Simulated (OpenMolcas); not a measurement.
# Au⁴⁺ among point charges: CASSCF and CASPT2 levels and susceptibility

Aim: the splitting of the states of Au⁴⁺ in the field of 4 point charges, its lowest levels with spin-orbit coupling and its magnetic susceptibility.

Program: OpenMolcas 26.06. Level of theory: state-averaged CASSCF and CASPT2, spin-orbit coupling by RASSI with atomic mean-field integrals. These are calculated values, not measurements, unless marked.

## 1. Starting point

```
Species                           : Au⁴⁺ (gold, Z = 79, 75 electrons)
Basis                             : ANO-RCC-VDZP [7s6p4d2f], 59 functions
Scalar Hamiltonian                : DKH2, point nucleus
Inactive shells                   : 1s 2s 2p 3s 3p 3d 4s 4p 4d 4f 5s 5p
Active space                      : 7 electrons in 5 orbitals (5d)
Some configurations of this space : 5d⁷
Orbitals                          : optimised for each spin and parity, averaged over all roots
```

The outer shells:

5d7
```
5d [↑↓][↑↓][↑ ][↑ ][↑ ]
```

The ion sits among 4 point charges of -2.5 e arranged as a square (D4h), 1.75 Å from the ion.

Each step is its own input file, run in one work folder so that later steps find the files of earlier ones. Labels, J, g values, rates, χT and fits are worked out afterwards by a script from the matrices that RASSI stores. The input lists half of the charges; inversion (Group=XYZ) makes the rest.

## 2. One- and two-electron integrals

a.inp

```
&GATEWAY
Coord
1

Au 0.0 0.0 0.0
Basis=ANO-RCC-VDZP
Group=XYZ
NoMove
AngMom=0.0 0.0 0.0
AMFI
XField
2 Angstrom 0
1.750000 0.000000 0.000000 -2.500000
0.000000 1.750000 0.000000 -2.500000
&SEWARD
```

Command:

```
OMP_NUM_THREADS=1 MOLCAS_MEM=1689 MOLCAS_PROJECT=a pymolcas a.inp > a.log
```

Output:

```text
Basis set label: AU.ANO-RCC...7S6P4D2F.

      Electronic valence basis set:
      ------------------
      Associated Effective Charge  79.000000 au
      Associated Actual Charge     79.000000 au
      Nuclear Model: Point charge

      Shell  nPrim  nBasis  Cartesian Spherical Contaminant
         s      24       7        X
         p      21       6        X
         d      15       4                 X
         f      11       2                 X
                  Relativistic Douglas-Kroll-Hess integrals:
                    - DKH order of Hamiltonian: 2
                    - DKH order of Properties : 0
                  Atomic mean-field integrals
```

## 3. CASSCF: quartets of even parity, 10 roots

a.inp

```
&RASSCF
FileOrb=start.orb
Symmetry=1
Spin=4
nActEl=7 0 0
Inactive=15 19
Ras2=5 0
CIRoot=10 10 1
SDav=10
CIMx=300
Iter=120 100
PrWF=0.3
OrbListing=Nothing
MaxOrb=0
>>> COPY $Project.JobIph JOB001
```

start.orb holds the contracted functions of the basis, ordered by shell, or the orbitals of the step before.

Output, shortened:

```text
[...]
      Number of active orbitals                  5
[...]
      Spin quantum number                      1.5
[...]
      Active orbitals                            5   0
[...]
      Number of CSFs                            10
      Number of root(s) required                10
[...]
      Convergence after  9 iterations
[...]
      Natural orbitals and occupation numbers for root  1
      sym 1:   1.019742   1.019742   1.980258   1.980258   1.000000
      Natural orbitals and occupation numbers for root  2
      sym 1:   1.019742   1.980258   1.019742   1.980258   1.000000
      Natural orbitals and occupation numbers for root  3
      sym 1:   1.006825   1.993175   1.000000   1.993175   1.006825
::    RASSCF root number  1 Total energy: -19002.16643311
::    RASSCF root number  2 Total energy: -19002.16643311
::    RASSCF root number  3 Total energy: -19002.13287054
[...]
::    RASSCF root number  7 Total energy: -19002.02447340
::    RASSCF root number  8 Total energy: -19001.95092654
::    RASSCF root number  9 Total energy: -19001.95092654
::    RASSCF root number 10 Total energy: -19001.81354805
```

## 4. CASSCF: doublets of even parity, 40 roots

a.inp

```
&RASSCF
FileOrb=start.orb
Symmetry=1
Spin=2
nActEl=7 0 0
Inactive=15 19
Ras2=5 0
CIRoot=40 40 1
SDav=40
CIMx=300
Iter=120 100
PrWF=0.3
OrbListing=Nothing
MaxOrb=0
>>> COPY $Project.JobIph JOB002
```

Command:

```
OMP_NUM_THREADS=1 MOLCAS_MEM=1689 MOLCAS_PROJECT=a pymolcas a.inp > a.log
```

Output, shortened:

```text
[...]
      Number of active orbitals                  5
[...]
      Spin quantum number                      0.5
[...]
      Active orbitals                            5   0
[...]
      Number of CSFs                            40
      Number of root(s) required                40
[...]
      Convergence after  7 iterations
[...]
      Natural orbitals and occupation numbers for root  1
      sym 1:   1.024716   1.992486   1.960327   1.960327   0.062143
      Natural orbitals and occupation numbers for root  2
      sym 1:   1.939431   1.994785   1.042912   1.949748   0.073125
      Natural orbitals and occupation numbers for root  3
      sym 1:   1.994785   1.949748   1.939431   1.042912   0.073125
::    RASSCF root number  1 Total energy: -19002.18806666
::    RASSCF root number  2 Total energy: -19002.15275691
::    RASSCF root number  3 Total energy: -19002.15275691
[...]
::    RASSCF root number 27 Total energy: -19001.88353394
::    RASSCF root number 28 Total energy: -19001.88353394
::    RASSCF root number 29 Total energy: -19001.86795271
::    RASSCF root number 30 Total energy: -19001.86347280
```

## 5. RASSI: spin-orbit coupling between the states

a.inp

```
&RASSI
NrOfJobIphs=2 10 40
1 2 3 4 5 6 7 8 9 10
1 2 3 4 5 6 7 8 9 10 11 12 13 14 15 16 17 18 19 20 21 22 23 24 25 26 27
28 29 30 31 32 33 34 35 36 37 38 39 40
IphNames
JOB001
JOB002
EJob
SpinOrbit
DIPRint=1.0
SOCoupling=1000.0
Subsets=2
Property=9
'ANGMOM' 1 'ANGMOM' 2 'ANGMOM' 3 'MLTPL  1' 1 'MLTPL  1' 2 'MLTPL  1' 3
'AMFI' 1 'AMFI' 2 'AMFI' 3
SOProperty=3
'ANGMOM' 1 'ANGMOM' 2 'ANGMOM' 3
```

Output:

```text
SPIN-FREE ENERGIES:
  (Shifted by EMIN (a.u.) =     -19002.1880666624)

 SF State       Relative EMIN(au)   Rel lowest level(eV)    D:o, cm**(-1)      L_eff

    11             0.0000000000        0.0000000000              0.0000         3.1
     2             0.0216335488        0.5886788532           4748.0152         2.2
     1             0.0216335488        0.5886788532           4748.0152         2.2
    12             0.0353097495        0.9608272310           7749.5942         3.8
    13             0.0353097495        0.9608272310           7749.5942         3.8
     3             0.0551961256        1.5019630941          12114.1493         2.7
    14             0.0621016703        1.6898725380          13629.7412         3.1
    15             0.0631137983        1.7174139431          13851.8776         3.8
     4             0.0896390541        2.4392029229          19673.4983         2.9
    16             0.0925940251        2.5196117821          20322.0395         4.4
    17             0.0925940251        2.5196117821          20322.0395         4.4
    18             0.1147775406        3.1232559904          25190.7584         3.1
    19             0.1147775406        3.1232559904          25190.7584         3.1
    20             0.1184602159        3.2234666889          25999.0122         4.2
    21             0.1296714875        3.5285409309          28459.6019         2.3
     6             0.1559952373        4.2448466550          34236.9972         2.7
     5             0.1559952373        4.2448466550          34236.9972         2.7
     7             0.1635932653        4.4515995283          35904.5716         2.9
    22             0.1778082410        4.8384087249          39024.3982         4.0
    23             0.1782078545        4.8492827610          39112.1032         3.6
    24             0.1782078545        4.8492827610          39112.1032         3.6
    25             0.1836428341        4.9971760906          40304.9433         3.4
    26             0.1842520242        5.0137529983          40438.6451         4.4
    27             0.2064310013        5.6172737091          45306.3679         3.4
    28             0.2158860905        5.8745597926          47381.5201         3.6
    29             0.2296381147        6.2487714359          50399.7406         4.1
    30             0.2296381147        6.2487714359          50399.7406         4.1
     9             0.2371401218        6.4529114499          52046.2408         2.4
     8             0.2371401218        6.4529114499          52046.2408         2.4
    31             0.2469669082        6.7203119298          54202.9711         2.7
    32             0.2469669088        6.7203119446          54202.9713         2.7
    33             0.2535787146        6.9002283456          55654.0949         3.9
    34             0.2579391573        7.0188820361          56611.1015         3.9
    35             0.2684451822        7.3047655379          58916.9074         4.0
    36             0.3032178820        8.2509789038          66548.6329         4.2
    37             0.3045327176        8.2867574030          66837.2059         3.8
    38             0.3045327176        8.2867574030          66837.2059         3.8
    39             0.3201139497        8.7107443283          70256.8911         2.6
    40             0.3245938657        8.8326490523          71240.1190         3.4
    41             0.3245938662        8.8326490663          71240.1191         3.4
Eigenvalues of complex Hamiltonian:
   -----------------------------------
  (Shifted by EMIN (a.u.) =     -19002.1880666624)

 SO State       Relative EMIN(au)   Rel lowest level(eV)    D:o, cm**(-1)     J-value

     1            -0.0492760236        0.0000000000              0.0000         2.6
     2            -0.0492760236        0.0000000000              0.0000         2.6
     3            -0.0215361959        0.7548391645           6088.1884         3.4
     4            -0.0215361959        0.7548391645           6088.1884         3.4
     5            -0.0136368038        0.9697925744           7821.9046         2.9
     6            -0.0136368038        0.9697925744           7821.9046         2.9
     7             0.0108364032        1.6357424629          13193.1527         2.6
     8             0.0108364032        1.6357424629          13193.1527         2.6
     9             0.0143938800        1.7325463377          13973.9286         2.9
    10             0.0143938800        1.7325463377          13973.9286         2.9
    11             0.0222621518        1.9466529207          15700.8147         2.9
    12             0.0222621518        1.9466529207          15700.8147         2.9
    13             0.0253425290        2.0304742562          16376.8793         2.7
    14             0.0253425290        2.0304742562          16376.8793         2.7
    15             0.0406154298        2.4460710571          19728.8936         2.1
    16             0.0406154298        2.4460710571          19728.8936         2.1
    17             0.0511015529        2.7314130040          22030.3316         2.6
    18             0.0511015529        2.7314130040          22030.3316         2.6
    19             0.0526004687        2.7722005804          22359.3056         2.4
    20             0.0526004687        2.7722005804          22359.3056         2.4
    21             0.0642645589        3.0895966454          24919.2775         2.5
    22             0.0642645589        3.0895966454          24919.2775         2.5
    23             0.0725880222        3.3160896196          26746.0665         2.7
    24             0.0725880222        3.3160896196          26746.0665         2.7
    25             0.0869242778        3.7061990080          29892.5109         2.5
    26             0.0869242778        3.7061990080          29892.5109         2.5
    27             0.0897700715        3.7836369997          30517.0905         2.8
    28             0.0897700715        3.7836369997          30517.0905         2.8
    29             0.1031915119        4.1488529971          33462.7561         2.6
    30             0.1031915119        4.1488529971          33462.7561         2.6
    31             0.1071819991        4.2574396868          34338.5669         2.6
    32             0.1071819991        4.2574396868          34338.5669         2.6
    33             0.1092370469        4.3133603861          34789.5977         2.4
    34             0.1092370469        4.3133603861          34789.5977         2.4
    35             0.1124971655        4.4020727319          35505.1110         2.4
    36             0.1124971655        4.4020727319          35505.1110         2.4
    37             0.1354169666        5.0257522937          40535.4259         2.4
    38             0.1354169666        5.0257522937          40535.4259         2.4
    39             0.1410101398        5.1779502902          41762.9856         2.7
    40             0.1410101398        5.1779502902          41762.9856         2.7
    41             0.1484077529        5.3792495975          43386.5740         2.8
Weights of the five most important spin-orbit-free states for each spin-orbit state.

 SO State  Total energy (au)           Spin-free states, spin, and weights
 -------------------------------------------------------------------------------------------------------
    1        -0.049276      11 0.5  0.3352    2 1.5  0.1568    1 1.5  0.1568   13 0.5  0.1230   12 0.5  0.1230
    2        -0.049276      11 0.5  0.3352    2 1.5  0.1568    1 1.5  0.1568   13 0.5  0.1230   12 0.5  0.1230
    3        -0.021536       1 1.5  0.2092    2 1.5  0.2092    3 1.5  0.1953   15 0.5  0.1274   12 0.5  0.1007
    4        -0.021536       1 1.5  0.2092    2 1.5  0.2092    3 1.5  0.1953   15 0.5  0.1274   12 0.5  0.1007
    5        -0.013637       2 1.5  0.3700    1 1.5  0.3700   11 0.5  0.1075    4 1.5  0.0430   14 0.5  0.0302
    6        -0.013637       2 1.5  0.3700    1 1.5  0.3700   11 0.5  0.1075    4 1.5  0.0430   14 0.5  0.0302
    7         0.010836      11 0.5  0.3858    2 1.5  0.1657    1 1.5  0.1657   14 0.5  0.1530   12 0.5  0.0362
    8         0.010836      11 0.5  0.3858    2 1.5  0.1657    1 1.5  0.1657   14 0.5  0.1530   12 0.5  0.0362
    9         0.014394       1 1.5  0.3372    2 1.5  0.3372    3 1.5  0.1171   21 0.5  0.0463   12 0.5  0.0363
   10         0.014394       1 1.5  0.3372    2 1.5  0.3372    3 1.5  0.1171   21 0.5  0.0463   12 0.5  0.0363
   11         0.022262       3 1.5  0.2996   12 0.5  0.1902   13 0.5  0.1902    4 1.5  0.0645    2 1.5  0.0643
   12         0.022262       3 1.5  0.2996   12 0.5  0.1902   13 0.5  0.1902    4 1.5  0.0645    2 1.5  0.0643
```

These steps: 11 s of run time, 1 thread of Arm Neoverse V1, shared host.

Spin-free states, with their symmetry labels:

| state | degeneracy | E (cm-1) | free-ion L (%) |
| --- | --- | --- | --- |
| 2B2 | 1 | 0 | D (38) |
| 4E | 2 | 4748 | F (56) |
| 2E | 2 | 7750 | H (45) |
| 4A2 | 1 | 12114 | F (85) |
| 2B1 | 1 | 13630 | F (38) |
| 2A1 | 1 | 13852 | G (43) |
| 4B2 | 1 | 19673 | F (100) |
| 2E | 2 | 20322 | H (60) |
| 2E | 2 | 25191 | F (36) |
| 2A2 | 1 | 25999 | G (57) |
| 2A2 | 1 | 28460 | P (66) |
| 4E | 2 | 34237 | F (81) |
| 4B1 | 1 | 35905 | F (100) |
| 2A1 | 1 | 39024 | G (68) |
| 2E | 2 | 39112 | G (41) |
| 2B2 | 1 | 40305 | G (48) |
| 2A2 | 1 | 40439 | H (59) |
| 2A1 | 1 | 45306 | D (52) |
| 2B1 | 1 | 47382 | G (55) |
| 2E | 2 | 50400 | G (41) |
| 4E | 2 | 52046 | F (63) |
| 2E | 2 | 54203 | P (33) |
| 2A1 | 1 | 55654 | G (56) |
| 2A2 | 1 | 56611 | H (50) |

With spin-orbit coupling:

```tsv
E (cm-1)	Degeneracy	Label	2S+1	g
0.0	2	E3/2	2	2.16 2.24 2.24
6088	2	E1/2	4	0.85 4.02 4.02
7822	2	E3/2	4	2.99 2.99 4.88
13193	2	E3/2	2	0.64 1.90 1.90
13974	2	E1/2	4	0.55 0.55 3.20
15701	2	E3/2	4	0.05 0.05 4.29
16377	2	E1/2	4	0.03 0.33 0.33
19729	2	E1/2	4	0.39 0.39 0.41
22030	2	E3/2	4	0.25 0.25 2.11
22359	2	E1/2	2	2.05 2.19 2.19
24919	2	E3/2	2	1.18 1.18 3.37
26746	2	E3/2	2	1.95 2.26 2.26
29893	2	E1/2	2	0.10 0.10 1.25
30517	2	E1/2	4	1.04 1.04 2.12
33463	2	E3/2	2	1.27 1.27 2.03
34339	2	E3/2	2	0.98 0.98 2.51
34790	2	E1/2	2	2.62 2.62 2.63
35505	2	E1/2	2	1.59 1.59 1.74
40535	2	E1/2	2	0.94 0.94 1.92
41763	2	E1/2	2	1.41 1.41 3.17
43387	2	E1/2	4	1.02 1.57 1.57
43739	2	E3/2	4	0.24 1.72 1.72
44813	2	E3/2	4	1.78 1.78 2.54
45294	2	E1/2	2	0.12 0.12 0.85
```

The table of states holds 24 of 37 computed; the rest, higher up, is left out. Principal g values are given for doublets only; a zero marks a field direction without first-order Zeeman splitting.

Powder χT (cm³ K/mol): 0.46 at 2 K, 0.46 at 5 K, 0.46 at 10 K, 0.47 at 20 K, 0.48 at 50 K, 0.49 at 100 K, 0.51 at 150 K, 0.53 at 200 K, 0.54 at 250 K, 0.56 at 300 K.

(Part 1 of 2 ends here.)
